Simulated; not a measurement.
# Au, Au65 defect cell: relaxing cell and atoms and single point

Aim: for Au, Au65 defect cell, 3 runs in a chain (relaxing cell and atoms and single point).

Program: an electronic-structure code. Level of theory: DFT PBEsol, scalar-relativistic, plane waves, PAW. These are calculated values, not measurements.

**What was measured.**

“Mechanisms for carbon adsorption on Au(110)-(2*1): A work function analysis”, 2018, arxiv:1805.06931 quotes, for a bulk crystal of Au at 298 K: lattice constant a 4.078 Å.

The results are compared with them further down.

### 1 The structure to begin with

It takes space group Fm-3m (No. 225, cubic). Conventional cell: a = 4.084 Å, b = 4.084 Å, c = 4.084 Å, α = 90.00°, β = 90.00°, γ = 90.00°. Au (site symmetry m-3m) is surrounded by 12 Au at 2.89 Å.

As a file:

```
CELL_PARAMETERS angstrom
0.00000 2.04200 2.04200
2.04200 0.00000 2.04200
2.04200 2.04200 0.00000
ATOMIC_POSITIONS crystal
Au 0.00000 0.00000 0.00000
```

### 2 Relaxing cell and atoms: Au, no spin

The input, input.yaml:

```yaml
crystal:
  lattice:
    - [0.0, 2.042, 2.042]
    - [2.042, 0.0, 2.042]
    - [2.042, 2.042, 0.0]
  atoms:
    - { symbol: Au, position: [0.0, 0.0, 0.0] }
scf:
  occupations: { method: methfessel_paxton, width: 0.1 }
output:
  forces: true
  stress: true
  eigenvalues: true
hamiltonian:
  xc: pbesol
kpoints:
  mp_grid: { grid: [20, 20, 20] }
relax:
  f_tol: 0.005
  adjacent_minimum: "off"
  cell: { stress_tol: 0.02 }
```

The run is started by

```sh
$ dft run input.yaml --threads 8 --pin off --max-ram 24576MiB --backend cpu --events-out ev --progress --plain --runs-dir out
```

Standard output, shortened:

```text
Warning: RAYON_NUM_THREADS=8 ignored (pool sized by the plan → 8); use --threads N
[...]
Pseudopotentials: kind: paw
Pseudopotential: Au, paw, valence charge 19, recommended cutoff 420 eV (normal), Au.paw
Functional definition: PBEsol
[...]
Crystal: 1 atoms, lattice volume = 17.029 Å³
Basis set: ecut = 420 eV, 331 PW (Γ), exchange–correlation on 40×40×40 points (8 copies of the dense FFT grid, shifted against one another)
Bands: 14, of which v1, the nominal top of the filled ones, is band 10 counted from 1 (9 counted from 0)
Symmetry: 48 space group operations
Space group: Fm-3m (ITA 225), of the structure as read, at distance tolerance 2.6e-5 Å
k-points: 256 of 8000
[...]
SCF iter   1: F=—  HF=-13007.101586 eV  |F-HF|=—  |Δ(HF+E_count)|=         —  Δρ=6.12e-3  dr2=5.82e-3  ethr=1.77e-3  ⟨swp⟩=4.7  Hψ=17935  notcnv=0
[...]
relax step   1: F+E_penalty+E_count = -13007.09998092 eV  Δ(F+E_penalty+E_count) = +0.000e0 eV  max|allowed force component| = 0.000e0 eV/Å  Δτ_max = 0.0000 Å  P = -0.049 GPa  Ω = 17.029 Å³  (5 SCF iters, dr2 threshold 1.00e-7 eV, accepted)
[...]
relax step   3: F+E_penalty+E_count = -13007.09998300 eV  Δ(F+E_penalty+E_count) = -2.077e-6 eV  max|allowed force component| = 0.000e0 eV/Å  Δτ_max = 0.0000 Å  P = -0.000 GPa  Ω = 17.025 Å³  energy of the carried Pulay correction = +1.356e-6 eV  (5 SCF iters, accepted)
[...]
relax step   4: F+E_penalty+E_count = -13007.09998138 eV  Δ(F+E_penalty+E_count) = +1.619e-6 eV  max|allowed force component| = 0.000e0 eV/Å  Δτ_max = 0.0000 Å  P = -0.000 GPa  Ω = 17.025 Å³  stress off target by 4.00e-6 GPa  SCF on the basis re-selected at this cell (its energy is not [...]
SCF converged after 3 iterations
Stability not checked: this state was not tested for a lower state beside it, because cold or Methfessel-Paxton smearing, or corrected tetrahedra, fill the levels in a way that the test cannot read (fill_not_monotonic; see scf.lower_state_search)
Free energy (F): -13007.099981 eV
[...]
E sigma→0 (E₀):  -13007.099995 eV
Entropy (-TS):   0.000053 eV (0.053 meV/atom)
Fermi energy:    20.443907 eV
[...]
--- Forces (eV/Å), atoms counted from 1 ---
  atom   1  Au     0.00000000     0.00000000     0.00000000
[...]
--- Stress (GPa, compression-positive) ---
       -0.000004      -0.000000      -0.000000
       -0.000000      -0.000004       0.000000
       -0.000000       0.000000      -0.000004
  P = ⅓ Tr σ = -0.0000 GPa (-0.000 kbar)
--- Band table (eV; the first three rows and the last of 256) ---
  k-point 0: bands = ["-85.0121", "-36.3107", "-36.3107", "-36.3107", "10.5338", "15.7931", "15.7931", "15.7931", "17.3314", "17.3314", "34.8913", "38.8940", "38.8940", "38.8940"]
[...]
--- Relaxed structure (3 steps of the walk, 2 accepted, 1 SCFs on fresh bases) ---
  F+E_penalty+E_count = -13007.09998138 eV   max|allowed force component| = 0.000e0 eV/Å   (the final SCF, on the basis selected at the relaxed cell)
  cell:  # Å, volume = 17.0246 Å³
    - [1.9107645123358464e-35, 2.041810684851744, 2.041810684851744]
    - [2.041810684851744, 2.547686016447795e-35, 2.041810684851744]
    - [2.041810684851744, 2.041810684851744, -6.369215041119488e-36]
  atoms:
    - { symbol: Au, position: [0.0, 0.0, 0.0] }
```

It took 9.2 s on 8 threads of AMD EPYC (Zen 3), shared host; peak memory 0.39 GiB.

The steps of the relaxation:

```csv
step,energy from step 1 (eV/cell),largest force component (eV/Å),pressure (GPa),volume (Å³)
1,0.0000,0.0000,-0.05,17.03
2,0.0000,0.0000,0.09,17.02
3,0.0000,0.0000,0.00,17.02
4,0.0000,0.0000,0.00,17.02
```

Step 1 is the start. Step 4 repeats the geometry before it on a plane-wave basis chosen anew for that cell, so its energy need not be comparable with the rows above. Step 2 was tried and not accepted.

Lengths and angles in the start's conventional setting:

|  | before | after | change |
| --- | --- | --- | --- |
| a (Å) | 4.084 | 4.084 | 0.0 % |
| b (Å) | 4.084 | 4.084 | 0.0 % |
| c (Å) | 4.084 | 4.084 | 0.0 % |
| volume (Å³/atom) | 17.03 | 17.02 | 0.0 % |
| shortest distance (Å) | 2.888 | 2.888 | 0.0 % |
| space group (0.01 Å) | Fm-3m | Fm-3m | same |

Forces and stress were held to the start's 48 operations: a distortion of lower symmetry was not tested.

### 3 Single point

It takes the final geometry of step 2: a supercell is built.

The input, input.yaml:

```yaml
crystal:
  lattice:
    - [0.0, 8.1672427394, 8.1672427394]
    - [8.1672427394, 0.0, 8.1672427394]
    - [8.1672427394, 8.1672427394, 0.0]
  atoms:
    - { symbol: Au, position: [0.0, 0.0, 0.0] }
    - { symbol: Au, position: [0.0, 0.0, 0.25] }
    - { symbol: Au, position: [0.0, 0.0, 0.5] }
    - { symbol: Au, position: [0.0, 0.0, 0.75] }
    - { symbol: Au, position: [0.0, 0.25, 0.0] }
    - { symbol: Au, position: [0.0, 0.25, 0.25] }
    - { symbol: Au, position: [0.0, 0.25, 0.5] }
    - { symbol: Au, position: [0.0, 0.25, 0.75] }
    - { symbol: Au, position: [0.0, 0.5, 0.0] }
    - { symbol: Au, position: [0.0, 0.5, 0.25] }
    - { symbol: Au, position: [0.0, 0.5, 0.5] }
    - { symbol: Au, position: [0.0, 0.5, 0.75] }
    - { symbol: Au, position: [0.0, 0.75, 0.0] }
    - { symbol: Au, position: [0.0, 0.75, 0.25] }
    - { symbol: Au, position: [0.0, 0.75, 0.5] }
    - { symbol: Au, position: [0.0, 0.75, 0.75] }
    - { symbol: Au, position: [0.25, 0.0, 0.0] }
    - { symbol: Au, position: [0.25, 0.0, 0.25] }
    - { symbol: Au, position: [0.25, 0.0, 0.5] }
    - { symbol: Au, position: [0.25, 0.0, 0.75] }
    - { symbol: Au, position: [0.25, 0.25, 0.0] }
    - { symbol: Au, position: [0.25, 0.25, 0.25] }
    - { symbol: Au, position: [0.25, 0.25, 0.5] }
    - { symbol: Au, position: [0.25, 0.25, 0.75] }
    - { symbol: Au, position: [0.25, 0.5, 0.0] }
    - { symbol: Au, position: [0.25, 0.5, 0.25] }
    - { symbol: Au, position: [0.25, 0.5, 0.5] }
    - { symbol: Au, position: [0.25, 0.5, 0.75] }
    - { symbol: Au, position: [0.25, 0.75, 0.0] }
    - { symbol: Au, position: [0.25, 0.75, 0.25] }
    - { symbol: Au, position: [0.25, 0.75, 0.5] }
    - { symbol: Au, position: [0.25, 0.75, 0.75] }
    - { symbol: Au, position: [0.5, 0.0, 0.0] }
    - { symbol: Au, position: [0.5, 0.0, 0.25] }
    - { symbol: Au, position: [0.5, 0.0, 0.5] }
    - { symbol: Au, position: [0.5, 0.0, 0.75] }
    - { symbol: Au, position: [0.5, 0.25, 0.0] }
    - { symbol: Au, position: [0.5, 0.25, 0.25] }
    - { symbol: Au, position: [0.5, 0.25, 0.5] }
    - { symbol: Au, position: [0.5, 0.25, 0.75] }
    - { symbol: Au, position: [0.5, 0.5, 0.0] }
    - { symbol: Au, position: [0.5, 0.5, 0.25] }
    - { symbol: Au, position: [0.5, 0.5, 0.5] }
    - { symbol: Au, position: [0.5, 0.5, 0.75] }
    - { symbol: Au, position: [0.5, 0.75, 0.0] }
    - { symbol: Au, position: [0.5, 0.75, 0.25] }
    - { symbol: Au, position: [0.5, 0.75, 0.5] }
    - { symbol: Au, position: [0.5, 0.75, 0.75] }
    - { symbol: Au, position: [0.75, 0.0, 0.0] }
    - { symbol: Au, position: [0.75, 0.0, 0.25] }
    - { symbol: Au, position: [0.75, 0.0, 0.5] }
    - { symbol: Au, position: [0.75, 0.0, 0.75] }
    - { symbol: Au, position: [0.75, 0.25, 0.0] }
    - { symbol: Au, position: [0.75, 0.25, 0.25] }
    - { symbol: Au, position: [0.75, 0.25, 0.5] }
    - { symbol: Au, position: [0.75, 0.25, 0.75] }
    - { symbol: Au, position: [0.75, 0.5, 0.0] }
    - { symbol: Au, position: [0.75, 0.5, 0.25] }
    - { symbol: Au, position: [0.75, 0.5, 0.5] }
    - { symbol: Au, position: [0.75, 0.5, 0.75] }
    - { symbol: Au, position: [0.75, 0.75, 0.0] }
    - { symbol: Au, position: [0.75, 0.75, 0.25] }
    - { symbol: Au, position: [0.75, 0.75, 0.5] }
    - { symbol: Au, position: [0.75, 0.75, 0.75] }
scf:
  occupations: { method: methfessel_paxton, width: 0.1 }
output:
  forces: true
  stress: true
  eigenvalues: true
hamiltonian:
  xc: pbesol
kpoints:
  mp_grid: { grid: [4, 4, 4] }
```

The run is started by

```sh
$ dft run input.yaml --threads 8 --pin off --max-ram 24576MiB --backend cpu --events-out ev --progress --plain --runs-dir out
```

Standard output, shortened:

```text
Warning: RAYON_NUM_THREADS=8 ignored (pool sized by the plan → 8); use --threads N
[...]
[... 3 set-up lines as earlier in the session ...]
[...]
Crystal: 64 atoms, lattice volume = 1089.573 Å³
Basis set: ecut = 420 eV, 21331 PW (Γ), exchange–correlation on 160×160×160 points (8 copies of the dense FFT grid, shifted against one another)
Bands: 730, of which v1, the nominal top of the filled ones, is band 608 counted from 1 (607 counted from 0)
Symmetry: 3072 space group operations
Space group: Fm-3m (ITA 225), of the structure as read, at distance tolerance 1.0e-4 Å
k-points: 8 of 64
[...]
SCF iter   1: F=—  HF=-832454.458145 eV  |F-HF|=—  |Δ(HF+E_count)|=         —  Δρ=6.18e-3  dr2=3.84e-1  ethr=1.77e-3  ⟨swp⟩=5.0  Hψ=19135  notcnv=0  defer=261
[...]
Free energy (F): -832454.354570 eV
[...]
E sigma→0 (E₀):  -832454.352564 eV
Entropy (-TS):   -0.008026 eV (-0.125 meV/atom)
Fermi energy:    20.446045 eV
[...]
--- Forces (eV/Å), atoms counted from 1 ---
  atom   1  Au     0.00000000     0.00000000    -0.00000000
  atom   2  Au     0.00000000     0.00000000     0.00000000
  atom   3  Au     0.00000000    -0.00000000    -0.00000000
  atom   4  Au     0.00000000    -0.00000000    -0.00000000
  atom   5  Au     0.00000000    -0.00000000    -0.00000000
  atom   6  Au     0.00000000    -0.00000000     0.00000000
  atom   7  Au     0.00000000    -0.00000000     0.00000000
  atom   8  Au     0.00000000    -0.00000000    -0.00000000
[...]
--- Stress (GPa, compression-positive) ---
       -0.038166       0.000000       0.000000
       -0.000000      -0.038166      -0.000000
       -0.000000       0.000000      -0.038166
  P = ⅓ Tr σ = -0.0382 GPa (-0.382 kbar)
--- Band table (eV; the first three rows and the last of 8) ---
[...]
```

Wall time 3.3 min (8 threads of AMD EPYC (Zen 3), shared host); peak memory 16 GiB.

(Part 1 of 2 ends here.)
